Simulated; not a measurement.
# HfO2F2 (triplet): relaxing a cheap start

Aim: relax a generated start of HfO2F2 (triplet) and see which bonds hold.

Method: UKS PBE0/def2-TZVP; program: unnamed code, Gaussian basis.

### 1 Starting geometry

5 atoms, charge 0, spin multiplicity 3.

Atoms are counted from 1 here; the program's logs count them from 0.

Bond lengths: Hf1–O2 1.840 Å, Hf1–O3 1.840 Å, Hf1–F4 1.830 Å, Hf1–F5 1.830 Å. Angles: O2–Hf1–O3 68.9°, O2–Hf1–F4 117.1°, O2–Hf1–F5 117.1°, O3–Hf1–F4 117.1°, O3–Hf1–F5 117.1°, F4–Hf1–F5 112.8°.

The start was built by rule and, where that kept it together, relaxed with GFN2-xTB. Sticks and bond lists go by distance. No spin-orbit coupling is included. Elements past krypton take def2 core potentials.

### 2 Relaxation

The input, in.yaml:

```yaml
crystal:
  periodic: [false, false, false]
  atoms:
    - {symbol: Hf, position_ang: [0.000133, -0.000038, -0.040550]}
    - {symbol: O, position_ang: [0.732846, 0.736484, 1.478622]}
    - {symbol: O, position_ang: [-0.742528, -0.733697, 1.475173]}
    - {symbol: F, position_ang: [-1.072826, 1.079097, -1.057825]}
    - {symbol: F, position_ang: [1.079731, -1.081084, -1.048731]}
basis:
  gaussian: {orbitals: def2-TZVP}
magnetization: {spin_polarized: true, initial_magnetization: 2}
hamiltonian: {xc: pbe0}
relax: {f_tol: 0.004, max_steps: 80}
```

On the command line:

```console
dft run in.yaml --threads 1 --pin off --events-out ev --progress --plain --max-ram 2176MiB
```

The program printed:

```text
Functional definition: PBE0
  name "PBE0"
  cite "Adamo & Barone, J. Chem. Phys. 110, 6158 (1999) doi:10.1063/1.478522"
  cite "Perdew, Burke & Ernzerhof, Phys. Rev. Lett. 77, 3865 (1996) doi:10.1103/PhysRevLett.77.3865"
  parent pbe
  parameter a = 0.25
  parameter kappa = 0.804
  parameter beta = 0.06672455060314922
  exchange = (1 - a)*pbe_x(kappa = kappa, mu = beta*pi^2/3) + a*exact_x
  correlation = pbe_c(beta = beta)
1007 factors; their error is unknown
mean field evaluation 1: about -10823.5351 eV, gradient 4.7e1 eV
mean field evaluation 2: about -10807.3599 eV, gradient 8.7e1 eV
mean field evaluation 4: about -10830.4469 eV, gradient 1.4e0 eV
mean field evaluation 8: about -10830.4974 eV, gradient 1.4e-1 eV
mean field evaluation 16: about -10830.4975 eV, gradient 2.5e-4 eV
mean field evaluation 32: about -10830.5345 eV, gradient 8.9e-3 eV
mean field evaluation 64: about -10830.0359 eV, gradient 4.9e0 eV
mean field -10830.53448028 eV, -398.0148009502 hartree, gradient 2.9e-6 eV, S^2 2.027160; 7 other end points of the search recorded, 0 dependent functions left out
the calculation of the forces begins
reference -10830.53451512 eV, -398.0148022309 hartree; 24, 22 occupied and 140, 142 virtual orbitals, 1007 factors
WARN: the results are in doubt because the forces break the atoms' symmetry
relax step   1: F+E_penalty+E_count = -10830.53448028 eV  Δ(F+E_penalty+E_count) = +0.000e0 eV  max|allowed force component| = 3.987e0 eV/Å  Δτ_max = 0.0000 Å  (279 SCF iters, accepted)
these checks for a lower state are left out or cut short: starts, cluster_reference, orbital_swaps, neighbouring_geometries, increment
1007 factors; their error is unknown
mean field -10831.33866319 eV, -398.0443541272 hartree, gradient 6.1e-6 eV, S^2 2.029341; 0 other end points of the search recorded, 0 dependent functions left out
the calculation of the forces begins
reference -10831.33869866 eV, -398.0443554308 hartree; 24, 22 occupied and 140, 142 virtual orbitals, 1007 factors
relax step   2: F+E_penalty+E_count = -10831.33866319 eV  Δ(F+E_penalty+E_count) = -8.042e-1 eV  max|allowed force component| = 7.181e-1 eV/Å  Δτ_max = 0.1147 Å  (74 SCF iters, accepted)
these checks for a lower state are left out or cut short: starts, cluster_reference, orbital_swaps, neighbouring_geometries, increment
1007 factors; their error is unknown
mean field evaluation 96: about -10831.4588 eV, gradient 5.1e-1 eV
mean field -10831.50496787 eV, -398.0504657115 hartree, gradient 8.1e-6 eV, S^2 2.021991; 0 other end points of the search recorded, 0 dependent functions left out
the calculation of the forces begins
reference -10831.50500343 eV, -398.0504670181 hartree; 24, 22 occupied and 140, 142 virtual orbitals, 1007 factors
relax step   3: F+E_penalty+E_count = -10831.50496787 eV  Δ(F+E_penalty+E_count) = -1.663e-1 eV  max|allowed force component| = 3.065e-1 eV/Å  Δτ_max = 0.1350 Å  (76 SCF iters, accepted)
these checks for a lower state are left out or cut short: starts, cluster_reference, orbital_swaps, neighbouring_geometries, increment
1007 factors; their error is unknown
mean field -10831.66259201 eV, -398.0562582917 hartree, gradient 7.9e-6 eV, S^2 2.014758; 0 other end points of the search recorded, 0 dependent functions left out
the calculation of the forces begins
reference -10831.66262780 eV, -398.0562596070 hartree; 24, 22 occupied and 140, 142 virtual orbitals, 1007 factors
relax step   4: F+E_penalty+E_count = -10831.66259201 eV  Δ(F+E_penalty+E_count) = -1.576e-1 eV  max|allowed force component| = 5.114e-1 eV/Å  Δτ_max = 0.1930 Å  (77 SCF iters, accepted)
these checks for a lower state are left out or cut short: starts, cluster_reference, orbital_swaps, neighbouring_geometries, increment
1007 factors; their error is unknown
mean field evaluation 128: about -10831.7371 eV, gradient 1.3e-1 eV
mean field -10831.73709922 eV, -398.0589963813 hartree, gradient 9.7e-7 eV, S^2 2.010355; 0 other end points of the search recorded, 0 dependent functions left out
the calculation of the forces begins
reference -10831.73713512 eV, -398.0589977007 hartree; 24, 22 occupied and 140, 142 virtual orbitals, 1007 factors
relax step   5: F+E_penalty+E_count = -10831.73709922 eV  Δ(F+E_penalty+E_count) = -7.451e-2 eV  max|allowed force component| = 2.935e-1 eV/Å  Δτ_max = 0.1951 Å  (74 SCF iters, accepted)
these checks for a lower state are left out or cut short: starts, cluster_reference, orbital_swaps, neighbouring_geometries, increment
1007 factors; their error is unknown
mean field -10831.74249860 eV, -398.0591948046 hartree, gradient 9.8e-6 eV, S^2 2.010084; 0 other end points of the search recorded, 0 dependent functions left out
the calculation of the forces begins
reference -10831.74253449 eV, -398.0591961236 hartree; 24, 22 occupied and 140, 142 virtual orbitals, 1007 factors
relax step   6: F+E_penalty+E_count = -10831.74249860 eV  Δ(F+E_penalty+E_count) = -5.399e-3 eV  max|allowed force component| = 1.193e-1 eV/Å  Δτ_max = 0.0293 Å  (59 SCF iters, accepted)
these checks for a lower state are left out or cut short: starts, cluster_reference, orbital_swaps, neighbouring_geometries, increment
1007 factors; their error is unknown
mean field evaluation 160: about -10831.7444 eV, gradient 2.9e-6 eV
mean field -10831.74437193 eV, -398.0592636485 hartree, gradient 2.8e-6 eV, S^2 2.010018; 0 other end points of the search recorded, 0 dependent functions left out
the calculation of the forces begins
reference -10831.74440784 eV, -398.0592649681 hartree; 24, 22 occupied and 140, 142 virtual orbitals, 1007 factors
relax step   7: F+E_penalty+E_count = -10831.74437193 eV  Δ(F+E_penalty+E_count) = -1.873e-3 eV  max|allowed force component| = 1.559e-2 eV/Å  Δτ_max = 0.0173 Å  (63 SCF iters, accepted)
these checks for a lower state are left out or cut short: starts, cluster_reference, orbital_swaps, neighbouring_geometries, increment
1007 factors; their error is unknown
mean field -10831.74447104 eV, -398.0592672907 hartree, gradient 8.8e-6 eV, S^2 2.010050; 0 other end points of the search recorded, 0 dependent functions left out
the calculation of the forces begins
reference -10831.74450695 eV, -398.0592686102 hartree; 24, 22 occupied and 140, 142 virtual orbitals, 1007 factors
relax step   8: F+E_penalty+E_count = -10831.74447104 eV  Δ(F+E_penalty+E_count) = -9.911e-5 eV  max|allowed force component| = 4.127e-3 eV/Å  Δτ_max = 0.0049 Å  (67 SCF iters, accepted)
these checks for a lower state are left out or cut short: starts, cluster_reference, orbital_swaps, neighbouring_geometries, increment
1007 factors; their error is unknown
mean field -10831.74447350 eV, -398.0592673810 hartree, gradient 2.0e-6 eV, S^2 2.010049; 0 other end points of the search recorded, 0 dependent functions left out
the calculation of the forces begins
reference -10831.74450941 eV, -398.0592687006 hartree; 24, 22 occupied and 140, 142 virtual orbitals, 1007 factors
relax step   9: F+E_penalty+E_count = -10831.74447350 eV  Δ(F+E_penalty+E_count) = -2.459e-6 eV  max|allowed force component| = 9.468e-4 eV/Å  Δτ_max = 0.0005 Å  (66 SCF iters, accepted)
1007 factors; their error is unknown
mean field evaluation 192: about -10831.7445 eV, gradient 2.0e-6 eV
mean field -10831.74447350 eV, -398.0592673810 hartree, gradient 2.0e-6 eV, S^2 2.010049; 4 other end points of the search recorded, 0 dependent functions left out
the calculation of the forces begins
reference -10831.74450941 eV, -398.0592687006 hartree; 24, 22 occupied and 140, 142 virtual orbitals, 1007 factors
Total energy: -10831.74450941 eV, -398.0592687006 hartree
Atom 0 at     0.006251     0.006652     0.100341 Å, force     0.000782     0.000783     0.000886 eV/Å
Atom 1 at     1.107732     1.109463     1.339985 Å, force    -0.000339    -0.000340    -0.000534 eV/Å
Atom 2 at    -1.121658    -1.112280     1.287118 Å, force    -0.000584    -0.000579     0.000601 eV/Å
Atom 3 at    -1.110931     1.115854    -0.965082 Å, force    -0.000805     0.000947    -0.000481 eV/Å
Atom 4 at     1.115961    -1.118926    -0.955674 Å, force     0.000946    -0.000810    -0.000473 eV/Å
Dipole moment:     0.051084     0.050603    -0.071459 e Å
```

Wall time 5.7 min (1 thread of Intel Xeon Platinum 8375C at 2.90GHz, shared host); peak memory 0.58 GiB.

The steps of the relaxation:

```csv
step,energy from step 1 (eV),largest force component (eV/Å)
1,0.0000,3.9875
2,-0.8042,0.7180
3,-0.9705,0.3065
4,-1.1281,0.5114
5,-1.2026,0.2935
6,-1.2080,0.1193
7,-1.2099,0.0156
8,-1.2100,0.0041
9,-1.2100,0.0009
```

Distances of close pairs at the start and the end, largest changes first:

```csv
bond,before (Å),after (Å),change (Å)
Hf1–O2,1.840,1.992,+0.151
Hf1–O3,1.840,1.983,+0.143
Hf1–F4,1.830,1.901,+0.070
Hf1–F5,1.830,1.901,+0.070
```

Mulliken charges at the end point, from the report:

```
atom  value (e)
 Hf1       1.57
  O2      -0.35
  O3      -0.38
  F4      -0.42
  F5      -0.42
```

At the end: Bond lengths: Hf1–O2 1.992 Å, Hf1–O3 1.983 Å, Hf1–F4 1.901 Å, Hf1–F5 1.901 Å. Angles: O2–Hf1–O3 104.7°, O2–Hf1–F4 110.5°, O2–Hf1–F5 110.5°, O3–Hf1–F4 109.3°, O3–Hf1–F5 109.3°, F4–Hf1–F5 112.2°.

### 3 Outcome

| quantity | value |
| --- | --- |
| steps | 9 |
| energy gained | 1.210 eV |
| shift from the start (rms) | 0.364 Å |
| total energy | -10831.7445 eV |
| dipole moment | 0.49 D |
| ⟨S²⟩ | 2.010 |

What this shows: The bonds of the start are those of the end. Hf1–O2 went from 1.840 to 1.992 Å. No vibrations were run, so this is a stationary point, not a proven minimum, and this spin need not be the ground state's.
